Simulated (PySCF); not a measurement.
# CH6FSi3 radical: electronic structure in real space, part 3 of 3

Aim: take CH6FSi3 radical and measure its response to a uniform field, analyse its density (charges, bond critical points, surface potential) and see where an electron leaves and enters.

PySCF 2.14.0; Gaussian basis, gas phase.

### 6 Removing and adding an electron (LDA (SVWN)/6-31+g*)

input.py

```python
import numpy as np
from pyscf import gto, scf, dft
from pyscf.scf import atom_ks, atom_hf
from scipy.linalg import block_diag

def solve(mol, dm0=None, hcore=None):
    mf = (dft.UKS if mol.spin else dft.RKS)(mol, xc='svwn')
    mf.grids.level = 3
    mf = mf.density_fit(auxbasis='def2-universal-jkfit')
    mf.conv_tol, mf.max_cycle = 1e-8, 80
    if hcore is not None:
        mf.get_hcore = lambda *args: hcore
    mf.kernel(dm0)
    if not mf.converged:
        mf = mf.newton().run(mf.mo_coeff, mf.mo_occ, max_cycle=30)
    assert mf.converged, 'SCF not converged'
    return mf

mol = gto.M(atom='''
F     -2.23524    -0.11944    -0.64538
Si    -1.05243    -0.10015     0.48008
Si     0.43716     1.58023    -0.08425
C      1.83873     0.23416    -0.17415
Si     0.82008    -1.39517    -0.02747
H     -1.89415    -0.44685     1.63526
H      0.89267     2.74193     0.71212
H      2.54007     0.33963     0.65430
H      2.44629     0.28810    -1.07574
H      0.88555    -2.18041    -1.26388
H      1.34696    -2.26128     1.03428
''', basis='6-31+g*', charge=0, spin=1, verbose=4)
mf = solve(mol)
out = dict(e0=mf.e_tot, dm0=mf.make_rdm1(), c=mf.mo_coeff, occ=mf.mo_occ, eps=mf.mo_energy)
for name, dq, spin in [('cation', 1, 0), ('anion', -1, 0)]:
    ion = mol.copy().set(charge=mol.charge + dq, spin=spin).build()
    mi = solve(ion)
    if spin and dq > 0 and mol.nao < 130:
        c, _, stable, _ = mi.stability(return_status=True)
        if not stable:
            mi = solve(ion, mi.make_rdm1(c, mi.mo_occ))
    print(name, 'vertical energy change / eV', (mi.e_tot - mf.e_tot) * 27.211386)
    out.update({'e_' + name: mi.e_tot, 'dm_' + name: mi.make_rdm1(), 's2_' + name: mi.spin_square()[0], 'eps_' + name: mi.mo_energy, 'occ_' + name: mi.mo_occ})
# spherically averaged free atoms, for the promolecule
atm = atom_ks.get_atm_nrks(mol, xc='svwn')
pro = block_diag(*[(atm[a[0]][2] * atm[a[0]][3]) @ atm[a[0]][2].T for a in mol._atom])
np.savez('result.npz', pro=pro, **out)
```

Run with:

```
> OMP_NUM_THREADS=1 python input.py
```

The program printed:

```text
[ENV] PYSCF_TMPDIR <dir>
[ENV] PYSCF_MAX_MEMORY 1375
[INPUT] verbose = 4
[INPUT] num. atoms = 11
[INPUT] num. electrons = 63
[INPUT] charge = 0
[INPUT] spin (= nelec alpha-beta = 2S) = 1
[INPUT] symmetry False subgroup None
[INPUT] Mole.unit = angstrom
[INPUT] Symbol           X                Y                Z      unit          X                Y                Z       unit  Magmom
[INPUT]  1 F     -2.235240000000  -0.119440000000  -0.645380000000 AA   -4.223991422673  -0.225708888318  -1.219591446272 Bohr   0.0
[INPUT]  2 Si    -1.052430000000  -0.100150000000   0.480080000000 AA   -1.988804465276  -0.189256071375   0.907219717881 Bohr   0.0
[INPUT]  3 Si     0.437160000000   1.580230000000  -0.084250000000 AA    0.826112672615   2.986201913821  -0.159209425995 Bohr   0.0
[INPUT]  4 C      1.838730000000   0.234160000000  -0.174150000000 AA    3.474696117022   0.442498269328  -0.329095804593 Bohr   0.0
[INPUT]  5 Si     0.820080000000  -1.395170000000  -0.027470000000 AA    1.549726600233  -2.636489197209  -0.051910776642 Bohr   0.0
[INPUT]  6 H     -1.894150000000  -0.446850000000   1.635260000000 AA   -3.579424738845  -0.844424118762   3.090193542456 Bohr   0.0
[INPUT]  7 H      0.892670000000   2.741930000000   0.712120000000 AA    1.686901819615   5.181496752729   1.345711767825 Bohr   0.0
[INPUT]  8 H      2.540070000000   0.339630000000   0.654300000000 AA    4.800036637224   0.641807683686   1.236447803303 Bohr   0.0
[INPUT]  9 H      2.446290000000   0.288100000000  -1.075740000000 AA    4.622818121262   0.544430096487  -2.032853981240 Bohr   0.0
[INPUT] 10 H      0.885550000000  -2.180410000000  -1.263880000000 AA    1.673446969609  -4.120377739263  -2.388387054315 Bohr   0.0
[INPUT] 11 H      1.346960000000  -2.261280000000   1.034280000000 AA    2.545385500744  -4.273199890956   1.954505936115 Bohr   0.0

nuclear repulsion = 344.72610764838
number of shells = 58
number of NR pGTOs = 251
number of NR cGTOs = 114
basis = 6-31+g*
ecp = {}

******** <class 'pyscf.df.df_jk.DFUKS'> ********
method = DFUKS
initial guess = minao
damping factor = 0
level_shift factor = 0
DIIS = <class 'pyscf.scf.diis.CDIIS'>
diis_start_cycle = 1
diis_space = 8
diis_damp = 0
SCF conv_tol = 1e-08
SCF conv_tol_grad = None
SCF max_cycles = 80
direct_scf = False
number electrons alpha = 32  beta = 31
XC library pyscf.dft.libxc version 7.0.0
    S. Lehtola, C. Steigemann, M. J.T. Oliveira, and M. A.L. Marques.,  SoftwareX 7, 1–5 (2018)
XC functionals = svwn
    P. A. M. Dirac.,  Math. Proc. Cambridge Philos. Soc. 26, 376 (1930)
    F. Bloch.,  Z. Phys. 57, 545 (1929)
    S. H. Vosko, L. Wilk, and M. Nusair.,  Can. J. Phys. 58, 1200 (1980)
radial grids:
    Treutler-Ahlrichs [JCP 102, 346 (1995); DOI:10.1063/1.469408] (M4) radial grids

becke partition: Becke, JCP 88, 2547 (1988); DOI:10.1063/1.454033
pruning grids: <function nwchem_prune at 0xf82cc6c37600>
grids dens level: 3
symmetrized grids: False
atomic radii adjust function: <function treutler_atomic_radii_adjust at 0xf82cc6c6c540>
small_rho_cutoff = 0
Set gradient conv threshold to 0.0001
tot grids = 144768
init E= -1005.68448316195
[... the frontier-level lines of each cycle are left out ...]


cycle= 1 E= -1005.37612156964  delta_E= 0.308  |g|= 0.472  |ddm|= 2.44
cycle= 2 E= -1004.90991625823  delta_E= 0.466  |g|= 1.12  |ddm|= 1.86
cycle= 3 E= -1005.47695042719  delta_E= -0.567  |g|= 0.0898  |ddm|= 1.41
cycle= 4 E= -1005.47809124488  delta_E= -0.00114  |g|= 0.0715  |ddm|= 0.175
cycle= 5 E= -1005.48046023946  delta_E= -0.00237  |g|= 0.00989  |ddm|= 0.119
cycle= 6 E= -1005.48055120688  delta_E= -9.1e-05  |g|= 0.0023  |ddm|= 0.0385
cycle= 7 E= -1005.48055513927  delta_E= -3.93e-06  |g|= 0.000836  |ddm|= 0.00754
cycle= 8 E= -1005.48055570482  delta_E= -5.66e-07  |g|= 0.000234  |ddm|= 0.00282
cycle= 9 E= -1005.48055574192  delta_E= -3.71e-08  |g|= 0.000134  |ddm|= 0.000853
cycle= 10 E= -1005.48055575851  delta_E= -1.66e-08  |g|= 2.35e-05  |ddm|= 0.000436
cycle= 11 E= -1005.48055575892  delta_E= -4.15e-10  |g|= 8.31e-06  |ddm|= 7.63e-05
Extra cycle  E= -1005.48055575887  delta_E= 5.18e-11  |g|= 1.27e-05  |ddm|= 4.24e-05
converged SCF energy = -1005.48055575887  <S^2> = 0.75199613  2S+1 = 2.0019951

******** <class 'pyscf.df.df_jk.DFRKS'> ********
method = DFRKS
initial guess = minao
damping factor = 0
level_shift factor = 0
DIIS = <class 'pyscf.scf.diis.CDIIS'>
diis_start_cycle = 1
diis_space = 8
diis_damp = 0
SCF conv_tol = 1e-08
SCF conv_tol_grad = None
SCF max_cycles = 80
direct_scf = False
XC library pyscf.dft.libxc version 7.0.0
    S. Lehtola, C. Steigemann, M. J.T. Oliveira, and M. A.L. Marques.,  SoftwareX 7, 1–5 (2018)
XC functionals = svwn
    P. A. M. Dirac.,  Math. Proc. Cambridge Philos. Soc. 26, 376 (1930)
    F. Bloch.,  Z. Phys. 57, 545 (1929)
    S. H. Vosko, L. Wilk, and M. Nusair.,  Can. J. Phys. 58, 1200 (1980)
radial grids:
    Treutler-Ahlrichs [JCP 102, 346 (1995); DOI:10.1063/1.469408] (M4) radial grids

becke partition: Becke, JCP 88, 2547 (1988); DOI:10.1063/1.454033
pruning grids: <function nwchem_prune at 0xf82cc6c37600>
grids dens level: 3
symmetrized grids: False
atomic radii adjust function: <function treutler_atomic_radii_adjust at 0xf82cc6c6c540>
small_rho_cutoff = 0
Set gradient conv threshold to 0.0001
Initial guess from minao.
tot grids = 144768
init E= -1005.68448316195
cycle= 1 E= -1005.04876672524  delta_E= 0.636  |g|= 0.698  |ddm|= 3.31
cycle= 2 E= -1002.9855365766  delta_E= 2.06  |g|= 2.78  |ddm|= 3.65
...
level_shift factor = 0
diis_start_cycle = 1
diis_space = 12
SCF conv_tol = 1e-09
SCF conv_tol_grad = None
SCF max_cycles = 50
direct_scf = True
direct_scf_tol = 1e-13
XC library pyscf.dft.libxc version 7.0.0
    S. Lehtola, C. Steigemann, M. J.T. Oliveira, and M. A.L. Marques.,  SoftwareX 7, 1–5 (2018)
XC functionals = svwn
    P. A. M. Dirac.,  Math. Proc. Cambridge Philos. Soc. 26, 376 (1930)
    F. Bloch.,  Z. Phys. 57, 545 (1929)
    S. H. Vosko, L. Wilk, and M. Nusair.,  Can. J. Phys. 58, 1200 (1980)
radial grids:
    Treutler-Ahlrichs [JCP 102, 346 (1995); DOI:10.1063/1.469408] (M4) radial grids

becke partition: Becke, JCP 88, 2547 (1988); DOI:10.1063/1.454033
pruning grids: <function nwchem_prune at 0xf82cc6c37600>
grids dens level: 3
symmetrized grids: False
atomic radii adjust function: <function treutler_atomic_radii_adjust at 0xf82cc6c6c540>
User specified grid scheme (100, 434)
small_rho_cutoff = 0
Set gradient conv threshold to 3.16228e-05
tot grids = 25232
init E= 245.677807492695
cycle= 1 E= 245.679539063422  delta_E= 0.00173  |g|=    0  |ddm|= 0.147
cycle= 2 E= 245.683344463037  delta_E= 0.00381  |g|=    0  |ddm|= 0.184
cycle= 3 E= 245.674826585042  delta_E= -0.00852  |g|=    0  |ddm|= 0.092
cycle= 4 E= 245.674912410255  delta_E= 8.58e-05  |g|=    0  |ddm|= 0.0291
cycle= 5 E= 245.674703812311  delta_E= -0.000209  |g|=    0  |ddm|= 0.0146
cycle= 6 E= 245.674705783822  delta_E= 1.97e-06  |g|=    0  |ddm|= 0.00438
cycle= 7 E= 245.674701059205  delta_E= -4.72e-06  |g|=    0  |ddm|= 0.00219
cycle= 8 E= 245.674701104409  delta_E= 4.52e-08  |g|=    0  |ddm|= 0.000663
cycle= 9 E= 245.67470099586  delta_E= -1.09e-07  |g|=    0  |ddm|= 0.000332
cycle= 10 E= 245.674700996897  delta_E= 1.04e-09  |g|=    0  |ddm|= 0.0001
cycle= 11 E= 245.674700994391  delta_E= -2.51e-09  |g|=    0  |ddm|= 6.14e-05
cycle= 12 E= 245.674700994376  delta_E= -1.5e-11  |g|=    0  |ddm|= 3.05e-06
Extra cycle  E= 245.674700994377  delta_E= 1.34e-12  |g|=    0  |ddm|= 3.59e-06
Atomic HF for atom  F  converged. SCF energy = 245.674700994377

******** <class 'pyscf.scf.atom_ks.AtomSphAverageRKS'> ********
method = AtomSphAverageRKS
initial guess = vsap
damping factor = 0
level_shift factor = 0
diis_start_cycle = 1
diis_space = 12
SCF conv_tol = 1e-09
SCF conv_tol_grad = None
SCF max_cycles = 50
direct_scf = True
direct_scf_tol = 1e-13
XC library pyscf.dft.libxc version 7.0.0
    S. Lehtola, C. Steigemann, M. J.T. Oliveira, and M. A.L. Marques.,  SoftwareX 7, 1–5 (2018)
XC functionals = svwn
    P. A. M. Dirac.,  Math. Proc. Cambridge Philos. Soc. 26, 376 (1930)
    F. Bloch.,  Z. Phys. 57, 545 (1929)
    S. H. Vosko, L. Wilk, and M. Nusair.,  Can. J. Phys. 58, 1200 (1980)
radial grids:
    Treutler-Ahlrichs [JCP 102, 346 (1995); DOI:10.1063/1.469408] (M4) radial grids

becke partition: Becke, JCP 88, 2547 (1988); DOI:10.1063/1.454033
pruning grids: <function nwchem_prune at 0xf82cc6c37600>
grids dens level: 3
symmetrized grids: False
atomic radii adjust function: <function treutler_atomic_radii_adjust at 0xf82cc6c6c540>
User specified grid scheme (100, 434)
small_rho_cutoff = 0
Set gradient conv threshold to 3.16228e-05
tot grids = 24008
init E= 56.5766149786596
cycle= 1 E= 56.5688950940514  delta_E= -0.00772  |g|=    0  |ddm|= 0.354
cycle= 2 E= 56.5672825086221  delta_E= -0.00161  |g|=    0  |ddm|= 0.264
cycle= 3 E= 56.5664889682412  delta_E= -0.000794  |g|=    0  |ddm|= 0.13
cycle= 4 E= 56.5664207680701  delta_E= -6.82e-05  |g|=    0  |ddm|= 0.054
cycle= 5 E= 56.5663870874781  delta_E= -3.37e-05  |g|=    0  |ddm|= 0.0269
cycle= 6 E= 56.566384311099  delta_E= -2.78e-06  |g|=    0  |ddm|= 0.0109
cycle= 7 E= 56.5663829421011  delta_E= -1.37e-06  |g|=    0  |ddm|= 0.00544
cycle= 8 E= 56.5663828296327  delta_E= -1.12e-07  |g|=    0  |ddm|= 0.00219
cycle= 9 E= 56.5663827741948  delta_E= -5.54e-08  |g|=    0  |ddm|= 0.00109
cycle= 10 E= 56.5663827696429  delta_E= -4.55e-09  |g|=    0  |ddm|= 0.00044
cycle= 11 E= 56.5663827671805  delta_E= -2.46e-09  |g|=    0  |ddm|= 0.000138
cycle= 12 E= 56.5663827671207  delta_E= -5.99e-11  |g|=    0  |ddm|= 1.77e-05
Extra cycle  E= 56.5663827671153  delta_E= -5.34e-12  |g|=    0  |ddm|= 1.47e-05
Atomic HF for atom  Si  converged. SCF energy = 56.5663827671153

******** <class 'pyscf.scf.atom_ks.AtomSphAverageRKS'> ********
method = AtomSphAverageRKS
initial guess = vsap
damping factor = 0
level_shift factor = 0
diis_start_cycle = 1
diis_space = 12
SCF conv_tol = 1e-09
SCF conv_tol_grad = None
SCF max_cycles = 50
direct_scf = True
direct_scf_tol = 1e-13
XC library pyscf.dft.libxc version 7.0.0
    S. Lehtola, C. Steigemann, M. J.T. Oliveira, and M. A.L. Marques.,  SoftwareX 7, 1–5 (2018)
XC functionals = svwn
    P. A. M. Dirac.,  Math. Proc. Cambridge Philos. Soc. 26, 376 (1930)
    F. Bloch.,  Z. Phys. 57, 545 (1929)
    S. H. Vosko, L. Wilk, and M. Nusair.,  Can. J. Phys. 58, 1200 (1980)
radial grids:
    Treutler-Ahlrichs [JCP 102, 346 (1995); DOI:10.1063/1.469408] (M4) radial grids

becke partition: Becke, JCP 88, 2547 (1988); DOI:10.1063/1.454033
pruning grids: <function nwchem_prune at 0xf82cc6c37600>
grids dens level: 3
symmetrized grids: False
atomic radii adjust function: <function treutler_atomic_radii_adjust at 0xf82cc6c6c540>
User specified grid scheme (100, 434)
small_rho_cutoff = 0
Set gradient conv threshold to 3.16228e-05
tot grids = 24752
init E= 307.406285324719
cycle= 1 E= 307.361531744344  delta_E= -0.0448  |g|=    0  |ddm|= 0.724
cycle= 2 E= 307.349992023237  delta_E= -0.0115  |g|=    0  |ddm|= 0.624
cycle= 3 E= 307.314719594656  delta_E= -0.0353  |g|=    0  |ddm|= 0.305
cycle= 4 E= 307.314594905471  delta_E= -0.000125  |g|=    0  |ddm|= 0.0533
cycle= 5 E= 307.314346499544  delta_E= -0.000248  |g|=    0  |ddm|= 0.0271
cycle= 6 E= 307.314345368622  delta_E= -1.13e-06  |g|=    0  |ddm|= 0.00512
cycle= 7 E= 307.314343135432  delta_E= -2.23e-06  |g|=    0  |ddm|= 0.00257
cycle= 8 E= 307.314343125845  delta_E= -9.59e-09  |g|=    0  |ddm|= 0.000472
cycle= 9 E= 307.314343106963  delta_E= -1.89e-08  |g|=    0  |ddm|= 0.000236
cycle= 10 E= 307.314343106882  delta_E= -8.11e-11  |g|=    0  |ddm|= 4.35e-05
Extra cycle  E= 307.314343106828  delta_E= -5.39e-11  |g|=    0  |ddm|= 3.55e-05
Atomic HF for atom  C  converged. SCF energy = 307.314343106828

******** <class 'pyscf.scf.atom_ks.AtomSphAverageRKS'> ********
method = AtomSphAverageRKS
initial guess = vsap
damping factor = 0
level_shift factor = 0
diis_start_cycle = 1
diis_space = 12
SCF conv_tol = 1e-09
SCF conv_tol_grad = None
SCF max_cycles = 50
direct_scf = True
direct_scf_tol = 1e-13
XC library pyscf.dft.libxc version 7.0.0
    S. Lehtola, C. Steigemann, M. J.T. Oliveira, and M. A.L. Marques.,  SoftwareX 7, 1–5 (2018)
XC functionals = svwn
    P. A. M. Dirac.,  Math. Proc. Cambridge Philos. Soc. 26, 376 (1930)
    F. Bloch.,  Z. Phys. 57, 545 (1929)
    S. H. Vosko, L. Wilk, and M. Nusair.,  Can. J. Phys. 58, 1200 (1980)
radial grids:
    Treutler-Ahlrichs [JCP 102, 346 (1995); DOI:10.1063/1.469408] (M4) radial grids

becke partition: Becke, JCP 88, 2547 (1988); DOI:10.1063/1.454033
pruning grids: <function nwchem_prune at 0xf82cc6c37600>
grids dens level: 3
symmetrized grids: False
atomic radii adjust function: <function treutler_atomic_radii_adjust at 0xf82cc6c6c540>
User specified grid scheme (100, 434)
small_rho_cutoff = 0
Set gradient conv threshold to 3.16228e-05
tot grids = 26240
init E= 344.288943491532
cycle= 1 E= 344.284640316161  delta_E= -0.0043  |g|=    0  |ddm|= 0.144
cycle= 2 E= 344.284601390226  delta_E= -3.89e-05  |g|=    0  |ddm|= 0.0134
cycle= 3 E= 344.284600958847  delta_E= -4.31e-07  |g|=    0  |ddm|= 0.00142
cycle= 4 E= 344.284600954144  delta_E= -4.7e-09  |g|=    0  |ddm|= 0.000148
cycle= 5 E= 344.284600954103  delta_E= -4.16e-11  |g|=    0  |ddm|= 7.77e-06
Extra cycle  E= 344.284600954092  delta_E= -1.02e-11  |g|=    0  |ddm|= 6.89e-06
Atomic HF for atom  H  converged. SCF energy = 344.284600954092
```

It took 56 s on 1 thread of Arm Neoverse V1, shared host; peak memory 0.46 GiB.

### 7 What the saved matrices give

Fukui function at fixed geometry.

f⁻ (Hirshfeld-condensed), largest first: Si3 (0.38), Si2 (0.14) and Si5 (0.10); the vertical ionisation energy is 8.06 eV (to the singlet cation, which needn't be its lowest state). Orbital relaxation makes it negative in places (0.18 e in all).

```csv
atom,f⁻,f⁺,charge
F1,+0.05,+0.04,−0.22
Si2,+0.14,+0.17,+0.21
Si3,+0.38,+0.40,+0.17
C4,+0.04,+0.03,−0.24
Si5,+0.10,+0.09,+0.19
H6,+0.05,+0.06,−0.05
H7,+0.06,+0.06,−0.05
H8,+0.04,+0.04,+0.05
H9,+0.04,+0.04,+0.05
H10,+0.05,+0.04,−0.05
H11,+0.05,+0.04,−0.06
```

### 8 Outcome

This closing draws on all 3 parts.

| quantity | value |
| --- | --- |
| polarisability along the field (BLYP/aug-cc-pvdz) | 84.5 bohr³ |
| dipole moment (LDA (SVWN)/def2-svpd) | 2.21 D |
| HOMO, LUMO (LDA (SVWN)/def2-svpd) | -5.32, -4.39 eV |
| vertical ionisation energy (LDA (SVWN)/6-31+g*) | 8.06 eV |
| vertical electron affinity (LDA (SVWN)/6-31+g*) | 1.88 eV |

In words: At LDA (SVWN)/def2-svpd: The highest Hirshfeld charge is on Si2 (+0.21 e), the lowest on C4 (−0.23 e). The ionisation energy from two SCF runs, 8.06 eV, lies 2.8 eV above −ε(HOMO) = 5.31 eV of the same level, LDA (SVWN)/6-31+g*, since self-interaction lifts this functional's HOMO. All values hold at the given geometry, in the gas phase.
